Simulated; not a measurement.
**AsH4− (singlet): inputs that go wrong at a displaced geometry (v2)**

2 inputs are run for AsH4− (singlet) as typed; the log has to tell whether the result can be used and what must change.

Program: an electronic-structure code, Gaussian basis. Level of theory: the settings change from run to run. These are calculated values, not measurements.

12 further runs of the same task are left out: 4 that didn't finish, 8 set aside as unsound or not needed.

## Step 1: The system

The geometry is a PBE0/def2-TZVPD stationary point (not a proven minimum) with its atoms shifted at random (size 0.100 Å). No spin-orbit coupling is included. The filled d shell of As may be among the frozen orbitals whatever the setting's name suggests; the logs give the count.

5 atoms, charge -1, spin multiplicity 1.

Atoms are counted from 1 here; the program's logs count them from 0.

Bond lengths: As1–H3 1.597 Å, As1–H4 1.465 Å. Angles: H3–As1–H4 93.1°.

## Step 2: Input 1

in.yaml

```yaml
crystal:
  periodic: [false, false, false]
  atoms:
    - {symbol: As, position_ang: [0.036647, 0.002470, 0.000570]}
    - {symbol: H, position_ang: [-0.374551, 0.010843, 1.842135]}
    - {symbol: H, position_ang: [-1.057365, -1.161018, 0.003983]}
    - {symbol: H, position_ang: [-0.974256, 1.062590, 0.022197]}
    - {symbol: H, position_ang: [-0.317880, -0.095983, -1.910658]}
basis:
  gaussian: {orbitals: STO-3G, fitting: {mean_field: def2-universal-jkfit}}
total_charge: -1
magnetization: {spin_polarized: false, initial_magnetization: 1}
correlation: {method: sc_nevpt2, electrons: valence, active_space: {window: {electrons: 6, orbitals: 4}}}
output: {forces: true}
```

Run with:

```sh
$ dft run in.yaml --threads 1 --pin off --events-out ev --progress --plain --max-ram 2393MiB
```

Log:

```text
Error: a molecule whose nuclei and cores have a total charge of 37 cannot have a net charge of -1 together with 1 unpaired electrons
```

Wall time 0.03 s (1 thread of Arm Neoverse V1, shared host).

Diagnosis: The run was refused. The number of unpaired electrons doesn't fit the electron count. Fix: make charge and initial_magnetization agree.

## Step 3: Input 2

in.yaml

```yaml
crystal:
  periodic: [false, false, false]
  atoms:
    - {symbol: As, position_ang: [0.036647, 0.002470, 0.000570]}
    - {symbol: H, position_ang: [-0.374551, 0.010843, 1.842135]}
    - {symbol: H, position_ang: [-1.057365, -1.161018, 0.003983]}
    - {symbol: H, position_ang: [-0.974256, 1.062590, 0.022197]}
    - {symbol: H, position_ang: [-0.317880, -0.095983, -1.910658]}
basis:
  gaussian: {orbitals: cc-pVTZ-DK}
total_charge: -1
correlation: {method: fic_mrcisd_q, electrons: outside_noble_gas, active_space: {window: {electrons: 40, orbitals: 30}}}
scf: {lower_state_search: light}
```

The command is unchanged.

Log:

```text
Functional definition: HF
  name "HF"
  cite "Fock, Z. Phys. 61, 126 (1930) doi:10.1007/BF01340294"
  parent pbe
  exchange = exact_x
  correlation = 0
579 factors; integrals over basis functions are off by at most 1.3e-3 eV
mean field evaluation 1: about -61530.3265 eV, gradient 1.7e1 eV
mean field evaluation 2: about -61530.3715 eV, gradient 1.7e1 eV
mean field evaluation 4: about -61531.4580 eV, gradient 1.9e0 eV
mean field evaluation 8: about -61531.4803 eV, gradient 1.2e-1 eV
mean field -61531.48058469 eV, -2261.2402039518 hartree, gradient 2.3e-6 eV, S^2 0.000000; 0 other end points of the search recorded, 0 dependent functions left out
reference -61531.48058469 eV, -2261.2402039518 hartree; 19, 19 occupied and 80, 80 virtual orbitals, 579 factors
Error: 40 electrons in 30 orbitals form no window around the highest filled level of the reference
```

It took 1.1 s on 1 thread of Arm Neoverse V1, shared host.

Diagnosis: The run stopped with an error. The active window can't be built from these electrons and orbitals. Fix: choose counts that fit the spin, the electrons and the basis.

## Step 4: Summary

```
input                       level                ended                                                               cause    time
    1          NEVPT2(6,4)/STO-3G              refused     the number of unpaired electrons doesn't fit the electron count  0.03 s
    2  MRCISD+Q(40,30)/cc-pVTZ-DK  stopped by an error  the active window can't be built from these electrons and orbitals   1.1 s
```

1 refused, 1 stopped by an error.
